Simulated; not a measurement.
# CH2Ge (triplet): wB97M-V, B2PLYP over vertical spin and charge gaps, def2-QZVPP

Aim: run CH2Ge (triplet) with these functionals over vertical spin and charge gaps, and hold them against the top wave-function level at the same points.

Computed with an electronic-structure code, Gaussian basis. Level: def2-QZVPP, all electrons in the functionals, frozen cores in the correlation of double hybrids and RPA.

Plan: wB97M-V, B2PLYP, at charge 0, triplet; charge 0, singlet; charge 0, quintet; charge 1, doublet; charge 1, quartet.

10 further runs of the same task are left out: 10 set aside as unsound or not needed.

## (1) The system

The geometry is a PBE0/def2-TZVP stationary point (not a proven minimum). No spin-orbit coupling is included. The filled d shell of Ge may be among the frozen orbitals whatever the setting's name suggests; the logs give the count.

4 atoms, charge 0, spin multiplicity 3.

Atoms are counted from 1 here; the program's logs count them from 0.

Bond lengths: Ge1–C2 1.957 Å, C2–H3 1.091 Å, C2–H4 1.091 Å. Angles: Ge1–C2–H3 123.6°, Ge1–C2–H4 123.6°, H3–C2–H4 112.9°.

No dispersion term is added; wB97M-V holds VV10 nonlocal correlation.

The geometry shown and the zero of energy belong to the point charge 0, triplet. The yardstick, RCCSD(T), and other wave-function levels (R restricted, U unrestricted, valence and pair active spaces) come from earlier runs.

## (2) wB97M-V, charge 0, triplet

File in.yaml:

```yaml
crystal:
  periodic: [false, false, false]
  atoms:
    - {symbol: Ge, position_ang: [0.000000, 0.000000, 0.330803]}
    - {symbol: C, position_ang: [0.000000, 0.000000, -1.626483]}
    - {symbol: H, position_ang: [0.000000, 0.908852, -2.229454]}
    - {symbol: H, position_ang: [0.000000, -0.908852, -2.229454]}
basis:
  gaussian: {orbitals: "def2-QZVPP.json"}
magnetization: {spin_polarized: true, initial_magnetization: 2}
hamiltonian: {xc: {name: wB97M-V}}
output: {orbitals: {seedname: orbitals}}
```

Command:

```console
dft run in.yaml --threads 1 --pin off --events-out ev --progress --plain --max-ram 2393MiB
```

What it wrote:

```text
Functional definition: wB97M-V
  name "wB97M-V"
  cite "Mardirossian & Head-Gordon, J. Chem. Phys. 144, 214110 (2016) doi:10.1063/1.4952647"
  cite "Becke, J. Chem. Phys. 107, 8554 (1997) doi:10.1063/1.475007"
  cite "Vydrov & Van Voorhis, J. Chem. Phys. 133, 244103 (2010) doi:10.1063/1.3521275"
  # Of w^i u^j: cxij and so on, Table III.
  parameter omega = 0.3/bohr
  parameter cx = 0.15
  parameter cx01 = 1.007
  parameter cx10 = 0.259
  parameter css00 = 0.443
  parameter css04 = -1.437
  parameter css10 = -4.535
  parameter css20 = -3.390
  parameter css43 = 4.278
  parameter cos00 = 1.000
  parameter cos10 = 1.358
  parameter cos20 = 2.924
  parameter cos21 = -8.812
  parameter cos60 = -1.390
  parameter cos61 = 9.142
  parameter b = 6.0
  parameter c = 0.01
  gx(w, u) = 1 - cx + cx01*u + cx10*w
  gss(w, u) = css00 + css04*u^4 + css10*w + css20*w^2 + css43*w^4*u^3
  gos(w, u) = cos00 + cos10*w + (cos20 + cos21*u)*w^2 + (cos60 + cos61*u)*w^6
  exchange = spin_sum(e_x_unif_sr(omega)*gx(b97_w, b97_u_x)) + cx*exact_x_sr(omega) + exact_x_lr(omega)
  correlation = spin_sum(e_c_pw_mod_same_spin*gss(b97_w, b97_u_same))
      + integral(e_c_pw_mod_opposite_spin*gos(b97_w_opposite, b97_u_opposite)) + vv10(b, c)
835 factors; their error is unknown
173 factors; integrals over basis functions are off by at most 4.9e-5 eV
mean field evaluation 1: about -57580.1412 eV, gradient 2.2e1 eV
mean field evaluation 2: about -57580.7288 eV, gradient 1.9e1 eV
mean field evaluation 4: about -57582.3540 eV, gradient 1.3e0 eV
mean field evaluation 8: about -57582.4426 eV, gradient 2.3e-1 eV
mean field evaluation 16: about -57582.4428 eV, gradient 8.2e-5 eV
mean field -57582.44278509 eV, -2116.1157415705 hartree, gradient 3.4e-5 eV, S^2 2.005141; 2 other end points of the search recorded, 0 dependent functions left out
reference -57582.44282490 eV, -2116.1157430334 hartree; 21, 19 occupied and 185, 187 virtual orbitals, 835 factors
Total energy: -57582.44282490 eV, -2116.1157430334 hartree
```

Wall time 1.7 min (1 thread of Arm Neoverse N1, shared host); peak memory 0.77 GiB.

From the report: ⟨S²⟩ of the determinant 2.005 (pure triplet: 2.00).

## (3) wB97M-V, charge 0, singlet

Edit in.yaml of step 2 so:

```diff
@@ -9,3 +9,3 @@
   gaussian: {orbitals: "def2-QZVPP.json"}
-magnetization: {spin_polarized: true, initial_magnetization: 2}
+magnetization: {spin_polarized: true, initial_magnetization: 0}
 hamiltonian: {xc: {name: wB97M-V}}
```

Launched as before.

What it wrote:

```text
Functional definition: wB97M-V
  name "wB97M-V"
  cite "Mardirossian & Head-Gordon, J. Chem. Phys. 144, 214110 (2016) doi:10.1063/1.4952647"
  cite "Becke, J. Chem. Phys. 107, 8554 (1997) doi:10.1063/1.475007"
  cite "Vydrov & Van Voorhis, J. Chem. Phys. 133, 244103 (2010) doi:10.1063/1.3521275"
  # Of w^i u^j: cxij and so on, Table III.
  parameter omega = 0.3/bohr
  parameter cx = 0.15
  parameter cx01 = 1.007
  parameter cx10 = 0.259
  parameter css00 = 0.443
  parameter css04 = -1.437
  parameter css10 = -4.535
  parameter css20 = -3.390
  parameter css43 = 4.278
  parameter cos00 = 1.000
  parameter cos10 = 1.358
  parameter cos20 = 2.924
  parameter cos21 = -8.812
  parameter cos60 = -1.390
  parameter cos61 = 9.142
  parameter b = 6.0
  parameter c = 0.01
  gx(w, u) = 1 - cx + cx01*u + cx10*w
  gss(w, u) = css00 + css04*u^4 + css10*w + css20*w^2 + css43*w^4*u^3
  gos(w, u) = cos00 + cos10*w + (cos20 + cos21*u)*w^2 + (cos60 + cos61*u)*w^6
  exchange = spin_sum(e_x_unif_sr(omega)*gx(b97_w, b97_u_x)) + cx*exact_x_sr(omega) + exact_x_lr(omega)
  correlation = spin_sum(e_c_pw_mod_same_spin*gss(b97_w, b97_u_same))
      + integral(e_c_pw_mod_opposite_spin*gos(b97_w_opposite, b97_u_opposite)) + vv10(b, c)
835 factors; their error is unknown
173 factors; integrals over basis functions are off by at most 4.9e-5 eV
mean field evaluation 1: about -57574.3919 eV, gradient 4.1e1 eV
mean field evaluation 2: about -57563.1189 eV, gradient 5.8e1 eV
mean field evaluation 4: about -57583.3216 eV, gradient 3.1e0 eV
mean field evaluation 8: about -57583.3532 eV, gradient 1.7e-1 eV
mean field evaluation 16: about -57583.4349 eV, gradient 1.0e-4 eV
mean field -57583.43485684 eV, -2116.1521995350 hartree, gradient 2.5e-5 eV, S^2 0.000000; 2 other end points of the search recorded, 0 dependent functions left out
reference -57583.43489742 eV, -2116.1522010262 hartree; 20, 20 occupied and 186, 186 virtual orbitals, 835 factors
Total energy: -57583.43489742 eV, -2116.1522010262 hartree
```

It took 1.8 min on 1 thread of Arm Neoverse N1, shared host; peak memory 0.77 GiB.

From the report: ⟨S²⟩ of the determinant 0.000 (pure singlet: 0.00).

From charge 0, triplet: -95.7 kJ/mol.

## (4) wB97M-V, charge 0, quintet

Edit in.yaml of step 3 so:

```diff
@@ -9,3 +9,3 @@
   gaussian: {orbitals: "def2-QZVPP.json"}
-magnetization: {spin_polarized: true, initial_magnetization: 0}
+magnetization: {spin_polarized: true, initial_magnetization: 4}
 hamiltonian: {xc: {name: wB97M-V}}
```

Same command.

What it wrote:

```text
Functional definition: wB97M-V
  name "wB97M-V"
  cite "Mardirossian & Head-Gordon, J. Chem. Phys. 144, 214110 (2016) doi:10.1063/1.4952647"
  cite "Becke, J. Chem. Phys. 107, 8554 (1997) doi:10.1063/1.475007"
  cite "Vydrov & Van Voorhis, J. Chem. Phys. 133, 244103 (2010) doi:10.1063/1.3521275"
  # Of w^i u^j: cxij and so on, Table III.
  parameter omega = 0.3/bohr
  parameter cx = 0.15
  parameter cx01 = 1.007
  parameter cx10 = 0.259
  parameter css00 = 0.443
  parameter css04 = -1.437
  parameter css10 = -4.535
  parameter css20 = -3.390
  parameter css43 = 4.278
  parameter cos00 = 1.000
  parameter cos10 = 1.358
  parameter cos20 = 2.924
  parameter cos21 = -8.812
  parameter cos60 = -1.390
  parameter cos61 = 9.142
  parameter b = 6.0
  parameter c = 0.01
  gx(w, u) = 1 - cx + cx01*u + cx10*w
  gss(w, u) = css00 + css04*u^4 + css10*w + css20*w^2 + css43*w^4*u^3
  gos(w, u) = cos00 + cos10*w + (cos20 + cos21*u)*w^2 + (cos60 + cos61*u)*w^6
  exchange = spin_sum(e_x_unif_sr(omega)*gx(b97_w, b97_u_x)) + cx*exact_x_sr(omega) + exact_x_lr(omega)
  correlation = spin_sum(e_c_pw_mod_same_spin*gss(b97_w, b97_u_same))
      + integral(e_c_pw_mod_opposite_spin*gos(b97_w_opposite, b97_u_opposite)) + vv10(b, c)
835 factors; their error is unknown
173 factors; integrals over basis functions are off by at most 4.9e-5 eV
mean field evaluation 1: about -57577.8344 eV, gradient 1.9e1 eV
mean field evaluation 2: about -57578.4639 eV, gradient 1.6e1 eV
mean field evaluation 4: about -57579.3555 eV, gradient 1.2e0 eV
mean field evaluation 8: about -57579.3706 eV, gradient 6.0e-2 eV
mean field evaluation 16: about -57579.4523 eV, gradient 9.7e-5 eV
mean field -57579.45225984 eV, -2116.0058417946 hartree, gradient 5.1e-6 eV, S^2 6.006286; 0 other end points of the search recorded, 0 dependent functions left out
reference -57579.45229877 eV, -2116.0058432254 hartree; 22, 18 occupied and 184, 188 virtual orbitals, 835 factors
Total energy: -57579.45229877 eV, -2116.0058432254 hartree
```

Run time: 40 s. Hardware: 1 thread of Arm Neoverse N1, shared host; peak memory 0.56 GiB.

From the report: ⟨S²⟩ of the determinant 6.006 (pure quintet: 6.00).

From charge 0, triplet: +288.5 kJ/mol.

## (5) wB97M-V, charge 1, doublet

Edit in.yaml of step 4 so:

```diff
@@ -9,3 +9,4 @@
   gaussian: {orbitals: "def2-QZVPP.json"}
-magnetization: {spin_polarized: true, initial_magnetization: 4}
+total_charge: 1
+magnetization: {spin_polarized: true, initial_magnetization: 1}
 hamiltonian: {xc: {name: wB97M-V}}
```

The command is unchanged.

What it wrote:

```text
Functional definition: wB97M-V
  name "wB97M-V"
  cite "Mardirossian & Head-Gordon, J. Chem. Phys. 144, 214110 (2016) doi:10.1063/1.4952647"
  cite "Becke, J. Chem. Phys. 107, 8554 (1997) doi:10.1063/1.475007"
  cite "Vydrov & Van Voorhis, J. Chem. Phys. 133, 244103 (2010) doi:10.1063/1.3521275"
  # Of w^i u^j: cxij and so on, Table III.
  parameter omega = 0.3/bohr
  parameter cx = 0.15
  parameter cx01 = 1.007
  parameter cx10 = 0.259
  parameter css00 = 0.443
  parameter css04 = -1.437
  parameter css10 = -4.535
  parameter css20 = -3.390
  parameter css43 = 4.278
  parameter cos00 = 1.000
  parameter cos10 = 1.358
  parameter cos20 = 2.924
  parameter cos21 = -8.812
  parameter cos60 = -1.390
  parameter cos61 = 9.142
  parameter b = 6.0
  parameter c = 0.01
  gx(w, u) = 1 - cx + cx01*u + cx10*w
  gss(w, u) = css00 + css04*u^4 + css10*w + css20*w^2 + css43*w^4*u^3
  gos(w, u) = cos00 + cos10*w + (cos20 + cos21*u)*w^2 + (cos60 + cos61*u)*w^6
  exchange = spin_sum(e_x_unif_sr(omega)*gx(b97_w, b97_u_x)) + cx*exact_x_sr(omega) + exact_x_lr(omega)
  correlation = spin_sum(e_c_pw_mod_same_spin*gss(b97_w, b97_u_same))
      + integral(e_c_pw_mod_opposite_spin*gos(b97_w_opposite, b97_u_opposite)) + vv10(b, c)
835 factors; their error is unknown
173 factors; integrals over basis functions are off by at most 4.9e-5 eV
mean field evaluation 1: about -57554.2448 eV, gradient 6.0e1 eV
mean field evaluation 2: about -57485.1948 eV, gradient 1.1e2 eV
mean field evaluation 4: about -57573.1466 eV, gradient 6.1e0 eV
mean field evaluation 8: about -57573.2769 eV, gradient 1.2e-1 eV
mean field evaluation 16: about -57573.3679 eV, gradient 9.0e-2 eV
mean field evaluation 32: about -57575.4695 eV, gradient 2.3e-5 eV
mean field -57575.46953894 eV, -2115.8594795013 hartree, gradient 4.8e-5 eV, S^2 0.752512; 2 other end points of the search recorded, 0 dependent functions left out
reference -57575.46958226 eV, -2115.8594810933 hartree; 20, 19 occupied and 186, 187 virtual orbitals, 835 factors
Total energy: -57575.46958226 eV, -2115.8594810933 hartree
```

Run time: 2.6 min. Hardware: 1 thread of Arm Neoverse N1, shared host; peak memory 0.72 GiB.

From the report: ⟨S²⟩ of the determinant 0.753 (pure doublet: 0.75).

From charge 0, triplet: +672.8 kJ/mol.

## (6) wB97M-V, charge 1, quartet

Edit in.yaml of step 5 so:

```diff
@@ -10,3 +10,3 @@
 total_charge: 1
-magnetization: {spin_polarized: true, initial_magnetization: 1}
+magnetization: {spin_polarized: true, initial_magnetization: 3}
 hamiltonian: {xc: {name: wB97M-V}}
```

The command is unchanged.

What it wrote:

```text
Functional definition: wB97M-V
  name "wB97M-V"
  cite "Mardirossian & Head-Gordon, J. Chem. Phys. 144, 214110 (2016) doi:10.1063/1.4952647"
  cite "Becke, J. Chem. Phys. 107, 8554 (1997) doi:10.1063/1.475007"
  cite "Vydrov & Van Voorhis, J. Chem. Phys. 133, 244103 (2010) doi:10.1063/1.3521275"
  # Of w^i u^j: cxij and so on, Table III.
  parameter omega = 0.3/bohr
  parameter cx = 0.15
  parameter cx01 = 1.007
  parameter cx10 = 0.259
  parameter css00 = 0.443
  parameter css04 = -1.437
  parameter css10 = -4.535
  parameter css20 = -3.390
  parameter css43 = 4.278
  parameter cos00 = 1.000
  parameter cos10 = 1.358
  parameter cos20 = 2.924
  parameter cos21 = -8.812
  parameter cos60 = -1.390
  parameter cos61 = 9.142
  parameter b = 6.0
  parameter c = 0.01
  gx(w, u) = 1 - cx + cx01*u + cx10*w
  gss(w, u) = css00 + css04*u^4 + css10*w + css20*w^2 + css43*w^4*u^3
  gos(w, u) = cos00 + cos10*w + (cos20 + cos21*u)*w^2 + (cos60 + cos61*u)*w^6
  exchange = spin_sum(e_x_unif_sr(omega)*gx(b97_w, b97_u_x)) + cx*exact_x_sr(omega) + exact_x_lr(omega)
  correlation = spin_sum(e_c_pw_mod_same_spin*gss(b97_w, b97_u_same))
      + integral(e_c_pw_mod_opposite_spin*gos(b97_w_opposite, b97_u_opposite)) + vv10(b, c)
835 factors; their error is unknown
173 factors; integrals over basis functions are off by at most 4.9e-5 eV
mean field evaluation 1: about -57565.3716 eV, gradient 3.8e1 eV
mean field evaluation 2: about -57564.7153 eV, gradient 4.0e1 eV
mean field evaluation 4: about -57572.5992 eV, gradient 2.9e0 eV
mean field evaluation 8: about -57572.6331 eV, gradient 1.5e-1 eV
mean field evaluation 16: about -57572.7151 eV, gradient 1.7e-3 eV
mean field -57572.71505118 eV, -2115.7582539429 hartree, gradient 3.3e-5 eV, S^2 3.757207; 1 other end points of the search recorded, 0 dependent functions left out
reference -57572.71509348 eV, -2115.7582554975 hartree; 21, 18 occupied and 185, 188 virtual orbitals, 835 factors
Total energy: -57572.71509348 eV, -2115.7582554975 hartree
```

Wall time 98 s (1 thread of Arm Neoverse N1, shared host); peak memory 0.76 GiB.

From the report: ⟨S²⟩ of the determinant 3.757 (pure quartet: 3.75).

From charge 0, triplet: +938.6 kJ/mol.

[end of part 1 of 2]
